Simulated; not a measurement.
# AsF (singlet): one geometry, many settings

What do other methods and options give for AsF (singlet) at this geometry, and how long do they take?

Computed with an electronic-structure code, Gaussian basis. Level: the settings change from run to run.

1 further run of the same task is left out (it didn't finish). Runs told in other sessions of the task aren't counted.

### Step 1. The geometry

The geometry is a PBE0/def2-TZVP stationary point (not a proven minimum). No spin-orbit coupling is included. The filled d shell of As may be among the frozen orbitals whatever the setting's name suggests.

2 atoms, charge 0, spin multiplicity 1.

Atoms are counted from 1 here; the program's logs count them from 0.

Bond lengths: F1–As2 1.737 Å.

### Step 2. BCCD on UHF/STO-3G

The input, in.yaml:

```yaml
crystal:
  periodic: [false, false, false]
  atoms:
    - {symbol: F, position_ang: [0.000000, 0.000000, 0.000000]}
    - {symbol: As, position_ang: [0.000000, 0.000000, 1.737000]}
basis:
  gaussian: {orbitals: STO-3G}
magnetization: {spin_polarized: true, initial_magnetization: 0}
correlation: {method: bccd, electrons: outside_noble_gas, diis_vectors: 12}
output: {forces: true}
```

Run with:

```console
dft run in.yaml --threads 1 --pin off --events-out ev --progress --plain --max-ram 2393MiB
```

The program printed, shortened:

```text
Functional definition: HF
  name "HF"
  cite "Fock, Z. Phys. 61, 126 (1930) doi:10.1007/BF01340294"
  parent pbe
[...]
245 factors; integrals over basis functions are off by at most 3.1e-5 eV
[...]
mean field -62783.81783271 eV, -2307.2627489520 hartree, gradient 1.0e-6 eV, S^2 1.000000; 9 other end points of the search recorded, 0 dependent functions left out
15 core orbitals not correlated, not the lowest: weight in the atoms' cores, before any rotation towards them, 0.992 or more for the frozen orbitals, at most 0.009 for the correlated occupied ones
reference -62783.81783271 eV, -2307.2627489520 hartree; 6, 6 occupied and 2, 2 virtual orbitals, 245 factors
second order -0.96041073 eV of doubles, -0.00000000 eV of singles
cycle   1  -1.09852710 eV  change   -1.4e-1 eV  update   8.6e-2
[...]
cycle  17  -1.70729598 eV  change    7.2e-6 eV  update   8.1e-7
WARN: the results are in doubt because among natural orbitals full CI differs from the method by +0.950 eV
[...]
Total energy: -62785.52512869 eV, -2307.3254909218 hartree
Atom 0 at     0.000000     0.000000     0.000000 Å, force     0.000000     0.000000    -0.744875 eV/Å
Atom 1 at     0.000000     0.000000     1.737000 Å, force    -0.000000    -0.000000     0.744874 eV/Å
Dipole moment:    -0.000000     0.000000     0.062532 e Å
In doubt: among natural orbitals full CI differs from the method by +0.950 eV
```

It took 0.72 s on 1 thread of Arm Neoverse V2, shared host.

From the report: ⟨S²⟩ of the determinant 1.000 (pure singlet: 0.00); correlation -1.7073 eV; largest double amplitude 0.73. The determinant of BCCD (⟨S²⟩ 1.00) is far from a pure spin state, so its energy mixes those of several spin states; that is harmless only where they are near-degenerate. Mind the lines of doubt at the end of the log.

### Step 3. MP2 on UHF/def2-mTZVP

The input, in.yaml:

```yaml
crystal:
  periodic: [false, false, false]
  atoms:
    - {symbol: F, position_ang: [0.000000, 0.000000, 0.000000]}
    - {symbol: As, position_ang: [0.000000, 0.000000, 1.737000]}
basis:
  gaussian: {orbitals: def2-mTZVP}
magnetization: {spin_polarized: true, initial_magnetization: 0}
correlation: {method: mp2, electrons: valence}
accuracy: high
```

Launched as before.

The program printed, shortened:

```text
Functional definition: HF
  name "HF"
  cite "Fock, Z. Phys. 61, 126 (1930) doi:10.1007/BF01340294"
  parent pbe
[...]
821 factors; integrals over basis functions are off by at most 4.8e-9 eV
[...]
mean field -63502.17954474 eV, -2333.6620549459 hartree, gradient 1.9e-8 eV, S^2 1.021510; 7 other end points of the search recorded, 0 dependent functions left out
10 core orbitals not correlated: weight in the atoms' cores, before any rotation towards them, 1.000 or more for the frozen orbitals, at most 0.000 for the correlated occupied ones
reference -63502.17954474 eV, -2333.6620549459 hartree; 11, 11 occupied and 34, 34 virtual orbitals, 821 factors
second order -10.26211355 eV of doubles, -0.00000000 eV of singles
Total energy: -63512.44165829 eV, -2334.0391806628 hartree
```

Wall time 2.4 s (1 thread of Arm Neoverse V2, shared host).

From the report: ⟨S²⟩ of the determinant 1.022 (pure singlet: 0.00). The determinant of MP2 (⟨S²⟩ 1.02) is far from a pure spin state, so its energy mixes those of several spin states; that is harmless only where they are near-degenerate.

### Step 4. CASSCF(8,7)/cc-pVDZ

The input, in.yaml:

```yaml
crystal:
  periodic: [false, false, false]
  atoms:
    - {symbol: F, position_ang: [0.000000, 0.000000, 0.000000]}
    - {symbol: As, position_ang: [0.000000, 0.000000, 1.737000]}
basis:
  gaussian: {orbitals: cc-pVDZ}
correlation: {active_space: {window: {electrons: 8, orbitals: 7}, states: [{multiplicity: 1, weights: [0.5, 0.5, 0.5]}, {multiplicity: 3, weights: [1]}]}}
scf: {lower_state_search: off}
```

Same command.

The program printed, shortened:

```text
Functional definition: HF
  name "HF"
  cite "Fock, Z. Phys. 61, 126 (1930) doi:10.1007/BF01340294"
  parent pbe
[...]
747 factors; integrals over basis functions are off by at most 9.8e-8 eV
[...]
mean field -63498.81132871 eV, -2333.5382752899 hartree, gradient 1.5e-6 eV, S^2 0.000000; 0 other end points of the search recorded, 0 dependent functions left out
reference -63498.81132871 eV, -2333.5382752899 hartree; 21, 21 occupied and 20, 20 virtual orbitals, 747 factors
state -63501.05451632 eV, -2333.6207109141 hartree
state -63501.05156880 eV, -2333.6206025947 hartree
state -63499.94802924 eV, -2333.5800482637 hartree
state -63502.19845498 eV, -2333.6627498845 hartree
Total energy: -63501.29020486 eV, -2333.6293723083 hartree
Checks for a lower state left out: stability, starts, cluster_reference, orbital_swaps, neighbouring_geometries, increment
```

It took 2.5 s on 1 thread of Arm Neoverse V2, shared host.

From the report: 1,225 determinants; active occupations (of the averaged states) 1.99, 1.98, 1.97, 1.01, 1.00, 0.03, 0.01.

### Step 5. BCCD/pcseg-2

The input, in.yaml:

```yaml
crystal:
  periodic: [false, false, false]
  atoms:
    - {symbol: F, position_ang: [0.000000, 0.000000, 0.000000]}
    - {symbol: As, position_ang: [0.000000, 0.000000, 1.737000]}
basis:
  gaussian: {orbitals: pcseg-2}
magnetization: {spin_polarized: false}
hamiltonian: {xc: {name: r2SCAN}}
correlation: {method: bccd, electrons: outside_noble_gas}
```

Same command.

The program printed, shortened:

```text
Functional definition: r2SCAN
  name "r2SCAN"
  cite "Furness, Kaplan, Ning, Perdew & Sun, J. Phys. Chem. Lett. 11, 8208 (2020) doi:10.1021/acs.jpclett.0c02405"
  cite "Furness, Kaplan, Ning, Perdew & Sun, J. Phys. Chem. Lett. 11, 9248 (2020) doi:10.1021/acs.jpclett.0c03077"
  parent r2scan
[...]
481 factors; integrals over basis functions are off by at most 1.1e-3 eV
[...]
mean field -63556.69946359 eV, -2335.6656250087 hartree, gradient 4.7e-6 eV, S^2 0.000000; 4 other end points of the search recorded, 0 dependent functions left out; unrestricted orbitals would lower it
unrestricted determinant -63502.75474869 eV, -2333.6831933013 hartree, S^2 1.0328
15 core orbitals not correlated: weight in the atoms' cores, before any rotation towards them, 0.998 or more for the frozen orbitals, at most 0.002 for the correlated occupied ones
reference -63500.53989660 eV, -2333.6017989882 hartree; 6, 6 occupied and 52, 52 virtual orbitals, 481 factors
second order -10.18971284 eV of doubles, -0.41443236 eV of singles
cycle   1  -9.91497716 eV  change    6.6e-1 eV  update   1.4e-1
[...]
cycle  14  -10.53067102 eV  change   -7.8e-6 eV  update   3.4e-6
Total energy: -63511.07056762 eV, -2333.9887940101 hartree
```

It took 4.5 s on 1 thread of Arm Neoverse V2, shared host.

From the report: correlation -10.5307 eV; largest double amplitude 0.25.

### Step 6. BCCD on UHF/6-31G

The input, in.yaml:

```yaml
crystal:
  periodic: [false, false, false]
  atoms:
    - {symbol: F, position_ang: [0.000000, 0.000000, 0.000000]}
    - {symbol: As, position_ang: [0.000000, 0.000000, 1.737000]}
basis:
  gaussian: {orbitals: 6-31G}
magnetization: {spin_polarized: true, initial_magnetization: 0}
correlation: {method: bccd, electrons: outside_noble_gas}
accuracy: high
```

The command is unchanged.

The program printed, shortened:

```text
Functional definition: HF
  name "HF"
  cite "Fock, Z. Phys. 61, 126 (1930) doi:10.1007/BF01340294"
  parent pbe
[...]
572 factors; integrals over basis functions are off by at most 3.9e-9 eV
[...]
mean field -63490.86282336 eV, -2333.2461731060 hartree, gradient 3.0e-8 eV, S^2 1.000998; 8 other end points of the search recorded, 0 dependent functions left out
15 core orbitals not correlated: weight in the atoms' cores, before any rotation towards them, 0.996 or more for the frozen orbitals, at most 0.003 for the correlated occupied ones
reference -63490.86282336 eV, -2333.2461731060 hartree; 6, 6 occupied and 17, 17 virtual orbitals, 572 factors
second order -4.32047215 eV of doubles, -0.00000000 eV of singles
cycle   1  -4.22424114 eV  change    9.6e-2 eV  update   8.3e-2
[...]
cycle  29  -4.69953786 eV  change   8.7e-12 eV  update  1.4e-10
WARN: the results are in doubt because among natural orbitals full CI differs from the method by +0.917 eV
Total energy: -63495.56236122 eV, -2333.4188779367 hartree
In doubt: among natural orbitals full CI differs from the method by +0.917 eV
```

Run time: 2.3 s. Hardware: 1 thread of Arm Neoverse V2, shared host.

From the report: ⟨S²⟩ of the determinant 1.001 (pure singlet: 0.00); correlation -4.6995 eV; largest double amplitude 0.49. The determinant of BCCD (⟨S²⟩ 1.00) is far from a pure spin state, so its energy mixes those of several spin states; that is harmless only where they are near-degenerate. Mind the lines of doubt at the end of the log.

### Step 7. All runs side by side

 † marks a result that the program doubts.

```csv
level,correlated,functions,energy (eV),time
BCCD on UHF/STO-3G †,outside noble gas,23,-62785.5251,0.72 s
MP2 on UHF/def2-mTZVP,valence,55,-63512.4417,2.4 s
"CASSCF(8,7)/cc-pVDZ (mean of several states)",,41,-63501.2902,2.5 s
BCCD/pcseg-2 (on r2SCAN orbitals),outside noble gas,73,-63511.0706,4.5 s
BCCD on UHF/6-31G †,outside noble gas,38,-63495.5624,2.3 s
```

### Step 8. Summary of results

```
quantity                                     value
    runs                                         5
quickest              BCCD on UHF/STO-3G †, 0.72 s
 slowest  BCCD/pcseg-2 (on r2SCAN orbitals), 4.5 s
```

In words: Total energies in different bases, with other cores or another treatment of relativity can't be set against each other. «valence» and «outside noble gas» are the program's key words; the logs give how many orbitals each freezes, and for Ga to Kr the 3d shell needn't follow the word's plain sense. BCCD/pcseg-2 (on r2SCAN orbitals) took 6 times as long as BCCD on UHF/STO-3G †; the jobs differ in more than the method.
